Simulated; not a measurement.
# AlClH5NSi: one molecule under many settings

How do the results and run time of AlClH5NSi respond when the settings are drawn wide?

Program: an electronic-structure code, Gaussian basis. Level of theory: the settings change from run to run. These are calculated values, not measurements.

### Step 1. The relaxed structure

An earlier PBE0-D4 in a triple-zeta def2 set relaxation fixed the geometry.

9 atoms, charge 0, spin multiplicity 1.

Atoms are counted from 1 here; the program's logs count them from 0.

Bond lengths: Si1–N2 1.731 Å, Si1–H5 1.489 Å, Si1–H6 1.489 Å, Si1–H7 1.482 Å, N2–Al3 1.771 Å, N2–H8 1.013 Å, Al3–Cl4 2.093 Å, Al3–H9 1.571 Å. Angles: N2–Si1–H5 111.4°, N2–Si1–H6 111.5°, N2–Si1–H7 107.9°, H5–Si1–H6 107.3°, H5–Si1–H7 109.4°, H6–Si1–H7 109.4°, Si1–N2–Al3 132.0°, Si1–N2–H8 113.8°, Al3–N2–H8 114.2°, N2–Al3–Cl4 118.8°, N2–Al3–H9 120.8°, Cl4–Al3–H9 120.4°.

### Step 2. B97/aug-pcseg-2

Options: relativity set to none, high accuracy.

Input file in.yaml:

```yaml
crystal:
  periodic: [false, false, false]
  atoms:
    - {symbol: Si, position_ang: [-0.159316, 0.779592, -1.179306]}
    - {symbol: N, position_ang: [-0.206874, -0.613268, -0.151885]}
    - {symbol: Al, position_ang: [0.277014, -0.858869, 1.533774]}
    - {symbol: Cl, position_ang: [1.071887, 0.755942, 2.601440]}
    - {symbol: H, position_ang: [0.683651, 0.539398, -2.383314]}
    - {symbol: H, position_ang: [-1.519850, 1.149380, -1.659031]}
    - {symbol: H, position_ang: [0.408738, 1.904100, -0.398075]}
    - {symbol: H, position_ang: [-0.582070, -1.440447, -0.601164]}
    - {symbol: H, position_ang: [0.115419, -2.262027, 2.220462]}
basis:
  gaussian: {orbitals: aug-pcseg-2}
hamiltonian: {xc: {name: B97}, pseudopotentials: {relativity: none}}
accuracy: high
output: {forces: true}
```

Command:

```
$ dft run in.yaml --threads 2 --pin off --events-out ev --progress --plain --max-ram 4352MiB
```

Log:

```text
Functional definition: B97
  name "B97"
  cite "Becke, J. Chem. Phys. 107, 8554 (1997) doi:10.1063/1.475007"
  parameter cx = 0.1943
  parameter cx0 = 0.8094
  parameter cx1 = 0.5073
  parameter cx2 = 0.7481
  parameter css0 = 0.1737
  parameter css1 = 2.3487
  parameter css2 = -2.4868
  parameter cos0 = 0.9454
  parameter cos1 = 0.7471
  parameter cos2 = -4.5961
  exchange = spin_sum(e_x_unif_s*poly(b97_u_x, cx0, cx1, cx2)) + cx*exact_x
  correlation = spin_sum(e_c_pw_same_spin*poly(b97_u_same, css0, css1, css2))
      + integral(e_c_pw_opposite_spin*poly(b97_u_opposite, cos0, cos1, cos2))
4847 factors; integrals over basis functions are off by at most 3.4e-9 eV
mean field evaluation 1: about -28560.4730 eV, gradient 7.0e1 eV
mean field evaluation 2: about -28530.1254 eV, gradient 1.2e2 eV
mean field evaluation 4: about -28569.8461 eV, gradient 6.2e0 eV
mean field evaluation 8: about -28570.0235 eV, gradient 3.1e-1 eV
mean field evaluation 16: about -28570.0238 eV, gradient 3.6e-5 eV
mean field -28570.02378532 eV, -1049.9290086529 hartree, gradient 4.6e-8 eV, S^2 0.000000; 0 other end points of the search recorded, 0 dependent functions left out
the calculation of the forces begins
reference -28570.02379050 eV, -1049.9290088430 hartree; 28, 28 occupied and 283, 283 virtual orbitals, 4847 factors
Total energy: -28570.02379050 eV, -1049.9290088430 hartree
Atom 0 at    -0.159316     0.779592    -1.179306 Å, force    -0.004106     0.164550    -0.152789 eV/Å
Atom 1 at    -0.206874    -0.613268    -0.151885 Å, force    -0.030216    -0.075420    -0.026974 eV/Å
Atom 2 at     0.277014    -0.858869     1.533774 Å, force    -0.016736    -0.183990     0.100045 eV/Å
Atom 3 at     1.071887     0.755942     2.601440 Å, force     0.073577     0.124905     0.120601 eV/Å
Atom 4 at     0.683651     0.539398    -2.383314 Å, force    -0.011773     0.009552     0.014649 eV/Å
Atom 5 at    -1.519850     1.149380    -1.659031 Å, force     0.020608     0.000565     0.004116 eV/Å
Atom 6 at     0.408738     1.904100    -0.398075 Å, force    -0.013351    -0.013212    -0.028901 eV/Å
Atom 7 at    -0.582070    -1.440447    -0.601164 Å, force    -0.020993    -0.044800    -0.026248 eV/Å
Atom 8 at     0.115419    -2.262027     2.220462 Å, force     0.002990     0.017849    -0.004498 eV/Å
Dipole moment:    -0.154832    -0.323595    -0.199655 e Å
```

Wall time 2.6 min (2 threads of Arm Neoverse V1, shared host); peak memory 3.4 GiB.

Largest force 0.225 eV/Å, dipole 1.97 D.

### Step 3. wB97X-V/aug-cc-pVDZ

This run has charge -1, multiplicity 2, atoms shaken by 0.15 Å, density fitting with cc-pVTZ-jkfit.

Input file in.yaml:

```yaml
crystal:
  periodic: [false, false, false]
  atoms:
    - {symbol: Si, position_ang: [-0.004335, 0.878871, -1.165097]}
    - {symbol: N, position_ang: [-0.078054, -0.518429, -0.238191]}
    - {symbol: Al, position_ang: [0.463012, -0.940047, 1.615653]}
    - {symbol: Cl, position_ang: [0.857551, 0.722259, 2.487903]}
    - {symbol: H, position_ang: [0.554698, 0.490035, -2.335266]}
    - {symbol: H, position_ang: [-1.555584, 1.178787, -1.539867]}
    - {symbol: H, position_ang: [0.594706, 1.637197, -0.213022]}
    - {symbol: H, position_ang: [-0.650780, -1.418058, -0.271565]}
    - {symbol: H, position_ang: [0.035682, -2.158628, 2.057967]}
basis:
  gaussian: {orbitals: aug-cc-pVDZ, fitting: {mean_field: cc-pVTZ-jkfit}}
total_charge: -1
magnetization: {spin_polarized: true, initial_magnetization: 1}
hamiltonian: {xc: {name: wB97X-V}}
```

Same command.

Log:

```text
Functional definition: wB97X-V
  name "wB97X-V"
  cite "Mardirossian & Head-Gordon, Phys. Chem. Chem. Phys. 16, 9904 (2014) doi:10.1039/C3CP54374A"
  cite "Becke, J. Chem. Phys. 107, 8554 (1997) doi:10.1063/1.475007"
  cite "Vydrov & Van Voorhis, J. Chem. Phys. 133, 244103 (2010) doi:10.1063/1.3521275"
  parameter omega = 0.3/bohr
  parameter cx = 0.167
  parameter cx1 = 0.603
  parameter cx2 = 1.194
  parameter css0 = 0.556
  parameter css1 = -0.257
  parameter cos0 = 1.219
  parameter cos1 = -1.850
  parameter b = 6.0
  parameter c = 0.01
  exchange = spin_sum(e_x_unif_sr(omega)*poly(b97_u_x, 1 - cx, cx1, cx2)) + cx*exact_x_sr(omega) + exact_x_lr(omega)
  correlation = spin_sum(e_c_pw_same_spin*poly(b97_u_same, css0, css1))
      + integral(e_c_pw_opposite_spin*poly(b97_u_opposite, cos0, cos1)) + vv10(b, c)
592 factors; integrals over basis functions are off by at most 3.7e-1 eV
592 factors; integrals over basis functions are off by at most 2.4e-2 eV
mean field evaluation 1: about -28559.6834 eV, gradient 2.9e1 eV
mean field evaluation 2: about -28557.9298 eV, gradient 3.7e1 eV
mean field evaluation 4: about -28564.3211 eV, gradient 1.3e0 eV
mean field evaluation 8: about -28564.6250 eV, gradient 3.7e-1 eV
mean field evaluation 16: about -28564.6615 eV, gradient 2.6e-2 eV
mean field evaluation 32: about -28564.6618 eV, gradient 2.1e-4 eV
mean field -28564.66178090 eV, -1049.7319586248 hartree, gradient 1.4e-5 eV, S^2 0.750509; 6 other end points of the search recorded, 0 dependent functions left out
reference -28564.66178399 eV, -1049.7319587386 hartree; 29, 28 occupied and 120, 121 virtual orbitals, 592 factors
Total energy: -28564.66178399 eV, -1049.7319587386 hartree
```

Run time: 64 s. Hardware: 2 threads of Arm Neoverse V1, shared host; peak memory 0.69 GiB.

⟨S²⟩ 0.751.

### Step 4. HSE06/pcseg-2

Options: charge +1, multiplicity 2, density fitting with def2-universal-jkfit, D3(BJ) with three-body dispersion, the search for lower states set to full.

Input file in.yaml:

```yaml
crystal:
  periodic: [false, false, false]
  atoms:
    - {symbol: Si, position_ang: [-0.159316, 0.779592, -1.179306]}
    - {symbol: N, position_ang: [-0.206874, -0.613268, -0.151885]}
    - {symbol: Al, position_ang: [0.277014, -0.858869, 1.533774]}
    - {symbol: Cl, position_ang: [1.071887, 0.755942, 2.601440]}
    - {symbol: H, position_ang: [0.683651, 0.539398, -2.383314]}
    - {symbol: H, position_ang: [-1.519850, 1.149380, -1.659031]}
    - {symbol: H, position_ang: [0.408738, 1.904100, -0.398075]}
    - {symbol: H, position_ang: [-0.582070, -1.440447, -0.601164]}
    - {symbol: H, position_ang: [0.115419, -2.262027, 2.220462]}
basis:
  gaussian: {orbitals: pcseg-2, fitting: {mean_field: def2-universal-jkfit}}
total_charge: 1
magnetization: {spin_polarized: true, initial_magnetization: 1}
hamiltonian: {xc: {name: HSE06}, dispersion: d3bjatm}
scf: {lower_state_search: full}
output: {forces: true}
```

Launched as before.

Log:

```text
Functional definition: HSE06
  name "HSE06"
  cite "Heyd, Scuseria & Ernzerhof, J. Chem. Phys. 118, 8207 (2003) doi:10.1063/1.1564060"
  cite "Krukau, Vydrov, Izmaylov & Scuseria, J. Chem. Phys. 125, 224106 (2006) doi:10.1063/1.2404663"
  cite "Heyd & Scuseria, J. Chem. Phys. 120, 7274 (2004) doi:10.1063/1.1668634"
  cite "Ernzerhof & Perdew, J. Chem. Phys. 109, 3313 (1998) doi:10.1063/1.476928"
  cite "Perdew, Burke & Ernzerhof, Phys. Rev. Lett. 77, 3865 (1996) doi:10.1103/PhysRevLett.77.3865"
  parent pbe
  parameter a = 0.25
  parameter omega = 0.11/bohr
  # The whole range is PBE's own exchange, as in plane waves. The composition of these papers is wPBEh.
  exchange = pbe_x - a*pbe_x_sr(omega) + a*exact_x_sr(omega)
  correlation = pbe_c
551 factors; integrals over basis functions are off by at most 1.3e0 eV
551 factors; integrals over basis functions are off by at most 1.8e-7 eV
mean field evaluation 1: about -28533.9337 eV, gradient 6.2e1 eV
mean field evaluation 2: about -28533.9350 eV, gradient 6.2e1 eV
mean field evaluation 4: about -28546.1368 eV, gradient 2.4e1 eV
mean field evaluation 8: about -28550.9094 eV, gradient 3.8e0 eV
mean field evaluation 16: about -28550.9928 eV, gradient 4.6e-3 eV
mean field evaluation 32: about -28550.0870 eV, gradient 9.3e0 eV
mean field evaluation 64: about -28515.5559 eV, gradient 4.8e1 eV
mean field evaluation 96: about -28549.9549 eV, gradient 1.4e1 eV
mean field evaluation 128: about -28550.9928 eV, gradient 5.4e-4 eV
mean field -28550.99282266 eV, -1049.2296336746 hartree, gradient 1.8e-5 eV, S^2 0.759276; 10 other end points of the search recorded, 0 dependent functions left out
the calculation of the forces begins
reference -28550.99287839 eV, -1049.2296357228 hartree; 28, 27 occupied and 174, 175 virtual orbitals, 551 factors
Total energy: -28551.15233952 eV, -1049.2354958113 hartree
Atom 0 at    -0.159316     0.779592    -1.179306 Å, force     0.481939     2.056859    -0.276064 eV/Å
Atom 1 at    -0.206874    -0.613268    -0.151885 Å, force    -0.615688    -0.034781    -1.846567 eV/Å
Atom 2 at     0.277014    -0.858869     1.533774 Å, force     1.029920    -0.301322     3.396272 eV/Å
Atom 3 at     1.071887     0.755942     2.601440 Å, force    -0.294913    -0.334487    -0.617870 eV/Å
Atom 4 at     0.683651     0.539398    -2.383314 Å, force     0.009163    -0.466203    -0.107303 eV/Å
Atom 5 at    -1.519850     1.149380    -1.659031 Å, force    -0.285096    -0.384763    -0.010565 eV/Å
Atom 6 at     0.408738     1.904100    -0.398075 Å, force    -0.061704    -0.266427     0.039466 eV/Å
Atom 7 at    -0.582070    -1.440447    -0.601164 Å, force    -0.187831    -0.407078    -0.231195 eV/Å
Atom 8 at     0.115419    -2.262027     2.220462 Å, force    -0.075790     0.138202    -0.346173 eV/Å
Dipole moment:    -0.494889    -0.477753    -1.107634 e Å
```

It took 49 s on 2 threads of Arm Neoverse V1, shared host; peak memory 1.1 GiB.

Largest force 3.562 eV/Å, ⟨S²⟩ 0.759.

### Step 5. PBE-QIDH/pcseg-2

in.yaml: that of step 4 with these lines changed.

```diff
@@ -13,7 +13,3 @@
 basis:
-  gaussian: {orbitals: pcseg-2, fitting: {mean_field: def2-universal-jkfit}}
-total_charge: 1
-magnetization: {spin_polarized: true, initial_magnetization: 1}
-hamiltonian: {xc: {name: HSE06}, dispersion: d3bjatm}
-scf: {lower_state_search: full}
-output: {forces: true}
+  gaussian: {orbitals: pcseg-2}
+hamiltonian: {xc: {name: PBE-QIDH}}
```

Same command.

Log:

```text
Functional definition: PBE-QIDH
  name "PBE-QIDH"
  cite "Brémond, Sancho-García, Pérez-Jiménez & Adamo, J. Chem. Phys. 141, 031101 (2014) doi:10.1063/1.4890314"
  cite "Perdew, Burke & Ernzerhof, Phys. Rev. Lett. 77, 3865 (1996) doi:10.1103/PhysRevLett.77.3865"
  parameter a = 3^(-1/3)
  parameter c = 1/3
  exchange = (1 - a)*pbe_x + a*exact_x
  correlation = (1 - c)*pbe_c + c*(mp2_os + mp2_ss)
1230 factors; integrals over basis functions are off by at most 1.1e-3 eV
mean field evaluation 1: about -28543.3038 eV, gradient 4.7e1 eV
mean field evaluation 2: about -28543.4424 eV, gradient 4.8e1 eV
mean field evaluation 4: about -28547.9301 eV, gradient 3.7e0 eV
mean field evaluation 8: about -28547.9760 eV, gradient 1.3e-1 eV
mean field evaluation 16: about -28547.9761 eV, gradient 3.2e-5 eV
mean field -28547.97610753 eV, -1049.1187714384 hartree, gradient 9.3e-6 eV, S^2 0.000000; 0 other end points of the search recorded, 0 dependent functions left out
16 core orbitals not correlated: weight in the atoms' cores, before any rotation towards them, 1.000 or more for the frozen orbitals, at most 0.000 for the correlated occupied ones
reference -28547.97612590 eV, -1049.1187721138 hartree; 12, 12 occupied and 174, 174 virtual orbitals, 1230 factors
second order -17.91898830 eV of doubles, -0.00000000 eV of singles
Total energy: -28553.94912200 eV, -1049.3382756718 hartree
```

Run time: 8 s. Hardware: 2 threads of Arm Neoverse V1, shared host.

### Step 6. PBE0/cc-pVDZ

This run has multiplicity 3, restricted open-shell orbitals.

in.yaml: that of step 5 with these lines changed.

```diff
@@ -13,3 +13,5 @@
 basis:
-  gaussian: {orbitals: pcseg-2}
-hamiltonian: {xc: {name: PBE-QIDH}}
+  gaussian: {orbitals: cc-pVDZ}
+magnetization: {spin_polarized: false, initial_magnetization: 2}
+hamiltonian: {xc: {name: PBE0}}
+output: {forces: true}
```

The command is unchanged.

Log:

```text
Functional definition: PBE0
  name "PBE0"
  cite "Adamo & Barone, J. Chem. Phys. 110, 6158 (1999) doi:10.1063/1.478522"
  cite "Perdew, Burke & Ernzerhof, Phys. Rev. Lett. 77, 3865 (1996) doi:10.1103/PhysRevLett.77.3865"
  parent pbe
  parameter a = 0.25
  parameter kappa = 0.804
  parameter beta = 0.06672455060314922
  exchange = (1 - a)*pbe_x(kappa = kappa, mu = beta*pi^2/3) + a*exact_x
  correlation = pbe_c(beta = beta)
911 factors; integrals over basis functions are off by at most 9.0e-4 eV
mean field evaluation 1: about -28542.6578 eV, gradient 5.9e1 eV
mean field evaluation 2: about -28542.7948 eV, gradient 5.9e1 eV
mean field evaluation 4: about -28552.1869 eV, gradient 1.5e1 eV
mean field evaluation 8: about -28549.7003 eV, gradient 3.1e1 eV
mean field evaluation 16: about -28553.6255 eV, gradient 4.5e-2 eV
mean field evaluation 32: about -28549.8489 eV, gradient 3.0e1 eV
mean field evaluation 64: about -28553.5948 eV, gradient 7.5e-1 eV
mean field evaluation 96: about -28545.7613 eV, gradient 3.6e1 eV
mean field evaluation 128: about -28553.6182 eV, gradient 7.0e-1 eV
mean field -28553.62551108 eV, -1049.3263831896 hartree, gradient 2.3e-6 eV, S^2 2.000000; 10 other end points of the search recorded, 0 dependent functions left out
the calculation of the forces begins
reference -28553.62554674 eV, -1049.3263845001 hartree; 29, 27 occupied and 64, 66 virtual orbitals, 911 factors
Total energy: -28553.62554674 eV, -1049.3263845001 hartree
Atom 0 at    -0.159316     0.779592    -1.179306 Å, force     0.320186     2.091592    -0.788536 eV/Å
Atom 1 at    -0.206874    -0.613268    -0.151885 Å, force    -1.081109     0.055420    -3.362419 eV/Å
Atom 2 at     0.277014    -0.858869     1.533774 Å, force     0.813132    -2.062475     4.253177 eV/Å
Atom 3 at     1.071887     0.755942     2.601440 Å, force     0.473026     1.311147     0.332204 eV/Å
Atom 4 at     0.683651     0.539398    -2.383314 Å, force     0.106911    -0.372332    -0.103715 eV/Å
Atom 5 at    -1.519850     1.149380    -1.659031 Å, force    -0.305538    -0.258490     0.032281 eV/Å
Atom 6 at     0.408738     1.904100    -0.398075 Å, force     0.036465    -0.001751     0.112979 eV/Å
Atom 7 at    -0.582070    -1.440447    -0.601164 Å, force    -0.246279    -0.613320    -0.234905 eV/Å
Atom 8 at     0.115419    -2.262027     2.220462 Å, force    -0.116792    -0.149790    -0.241066 eV/Å
Dipole moment:    -0.422915     0.221723    -1.483692 e Å
```

It took 24 s on 2 threads of Arm Neoverse V1, shared host.

Largest force 4.796 eV/Å, dipole 7.49 D.

### Step 7. B3LYP/def2-mTZVP

Set apart from the defaults: atoms shaken by 0.08 Å, D3(BJ) dispersion.

Input file in.yaml:

```yaml
crystal:
  periodic: [false, false, false]
  atoms:
    - {symbol: Si, position_ang: [-0.018251, 0.653717, -1.068716]}
    - {symbol: N, position_ang: [-0.124231, -0.463963, -0.137046]}
    - {symbol: Al, position_ang: [0.258403, -0.811975, 1.537715]}
    - {symbol: Cl, position_ang: [1.120733, 0.565491, 2.693356]}
    - {symbol: H, position_ang: [0.743333, 0.423322, -2.430104]}
    - {symbol: H, position_ang: [-1.423509, 1.103893, -1.642464]}
    - {symbol: H, position_ang: [0.396133, 2.037898, -0.491259]}
    - {symbol: H, position_ang: [-0.468520, -1.365227, -0.753334]}
    - {symbol: H, position_ang: [0.056659, -2.211530, 2.172827]}
basis:
  gaussian: {orbitals: def2-mTZVP}
hamiltonian: {xc: {name: B3LYP}, dispersion: d3bj}
output: {forces: true}
```

The command is unchanged.

Log:

```text
Functional definition: B3LYP
  name "B3LYP"
  cite "Stephens, Devlin, Chabalowski & Frisch, J. Phys. Chem. 98, 11623 (1994) doi:10.1021/j100096a001"
  cite "Becke, Phys. Rev. A 38, 3098 (1988) doi:10.1103/PhysRevA.38.3098"
  cite "Lee, Yang & Parr, Phys. Rev. B 37, 785 (1988) doi:10.1103/PhysRevB.37.785"
  cite "Vosko, Wilk & Nusair, Can. J. Phys. 58, 1200 (1980) doi:10.1139/p80-159"
  parameter a0 = 0.2
  parameter ax = 0.72
  parameter ac = 0.81
  exchange = (1 - a0 - ax)*slater_x + ax*b88_x + a0*exact_x
  correlation = (1 - ac)*vwn_rpa_c + ac*lyp_c
897 factors; integrals over basis functions are off by at most 9.2e-4 eV
mean field evaluation 1: about -28562.1595 eV, gradient 7.3e1 eV
mean field evaluation 2: about -28536.7286 eV, gradient 1.2e2 eV
mean field evaluation 4: about -28571.8701 eV, gradient 6.0e0 eV
mean field evaluation 8: about -28572.0335 eV, gradient 2.4e-1 eV
mean field evaluation 16: about -28572.0336 eV, gradient 1.4e-5 eV
mean field -28572.03360239 eV, -1050.0028680679 hartree, gradient 1.4e-5 eV, S^2 0.000000; 0 other end points of the search recorded, 0 dependent functions left out
the calculation of the forces begins
reference -28572.03389135 eV, -1050.0028786870 hartree; 28, 28 occupied and 72, 72 virtual orbitals, 897 factors
Total energy: -28572.42230512 eV, -1050.0171526296 hartree
Atom 0 at    -0.018251     0.653717    -1.068716 Å, force    -0.160792    13.293994   -10.944739 eV/Å
Atom 1 at    -0.124231    -0.463963    -0.137046 Å, force    -1.809407   -13.659927     6.161415 eV/Å
Atom 2 at     0.258403    -0.811975     1.537715 Å, force    -0.521573    -1.746652    -0.119640 eV/Å
Atom 3 at     1.120733     0.565491     2.693356 Å, force     0.876529     1.638050     1.134361 eV/Å
Atom 4 at     0.743333     0.423322    -2.430104 Å, force    -0.250934     0.004049     1.220426 eV/Å
Atom 5 at    -1.423509     1.103893    -1.642464 Å, force     0.884226    -0.486309     0.343360 eV/Å
Atom 6 at     0.396133     2.037898    -0.491259 Å, force     0.173079    -1.190664    -0.090545 eV/Å
Atom 7 at    -0.468520    -1.365227    -0.753334 Å, force     0.975900     2.419972     2.350366 eV/Å
Atom 8 at     0.056659    -2.211530     2.172827 Å, force    -0.167028    -0.272514    -0.055004 eV/Å
Dipole moment:    -0.074023    -0.576542     0.080496 e Å
```

It took 2.6 s on 2 threads of Arm Neoverse V1, shared host.

Largest force 17.220 eV/Å, dipole 2.82 D.

### Step 8. CCSD/def2-TZVPD

Set apart from the defaults: finite nuclei.

Input file in.yaml:

```yaml
crystal:
  periodic: [false, false, false]
  atoms:
    - {symbol: Si, position_ang: [-0.159316, 0.779592, -1.179306]}
    - {symbol: N, position_ang: [-0.206874, -0.613268, -0.151885]}
    - {symbol: Al, position_ang: [0.277014, -0.858869, 1.533774]}
    - {symbol: Cl, position_ang: [1.071887, 0.755942, 2.601440]}
    - {symbol: H, position_ang: [0.683651, 0.539398, -2.383314]}
    - {symbol: H, position_ang: [-1.519850, 1.149380, -1.659031]}
    - {symbol: H, position_ang: [0.408738, 1.904100, -0.398075]}
    - {symbol: H, position_ang: [-0.582070, -1.440447, -0.601164]}
    - {symbol: H, position_ang: [0.115419, -2.262027, 2.220462]}
basis:
  gaussian: {orbitals: def2-TZVPD, nuclear_model: gaussian}
hamiltonian: {xc: {name: HF}}
correlation: {method: ccsd}
```

Same command.

Log:

```text
Functional definition: HF
  name "HF"
  cite "Fock, Z. Phys. 61, 126 (1930) doi:10.1007/BF01340294"
  parent pbe
  exchange = exact_x
  correlation = 0
1420 factors; integrals over basis functions are off by at most 7.2e-4 eV
mean field evaluation 1: about -28511.2389 eV, gradient 3.9e1 eV
mean field evaluation 2: about -28511.3245 eV, gradient 3.9e1 eV
mean field evaluation 4: about -28514.8757 eV, gradient 3.5e0 eV
mean field evaluation 8: about -28514.9315 eV, gradient 2.0e-1 eV
mean field evaluation 16: about -28513.6263 eV, gradient 2.4e1 eV
mean field -28514.93180652 eV, -1047.9044157745 hartree, gradient 3.1e-6 eV, S^2 0.000000; 0 other end points of the search recorded, 0 dependent functions left out
16 core orbitals not correlated: weight in the atoms' cores, before any rotation towards them, 1.000 or more for the frozen orbitals, at most 0.000 for the correlated occupied ones
reference -28514.93180652 eV, -1047.9044157745 hartree; 12, 12 occupied and 186, 186 virtual orbitals, 1420 factors
second order -16.00214922 eV of doubles, -0.00000000 eV of singles
cycle   1  -16.92007857 eV  change   -9.2e-1 eV  update   8.8e-2
cycle   2  -17.38673711 eV  change   -4.7e-1 eV  update   2.7e-2
cycle   3  -17.45869187 eV  change   -7.2e-2 eV  update   1.2e-2
cycle   4  -17.44987083 eV  change    8.8e-3 eV  update   3.2e-3
cycle   5  -17.44946421 eV  change    4.1e-4 eV  update   1.4e-3
cycle   6  -17.44956761 eV  change   -1.0e-4 eV  update   4.1e-4
cycle   7  -17.44945147 eV  change    1.2e-4 eV  update   1.6e-4
cycle   8  -17.44948553 eV  change   -3.4e-5 eV  update   5.7e-5
cycle   9  -17.44949690 eV  change   -1.1e-5 eV  update   1.8e-5
Total energy: -28532.38130342 eV, -1048.5456729579 hartree
```

It took 42 s on 2 threads of Arm Neoverse V1, shared host; peak memory 2.9 GiB.

T1 0.011.

[end of part 1 of 2]
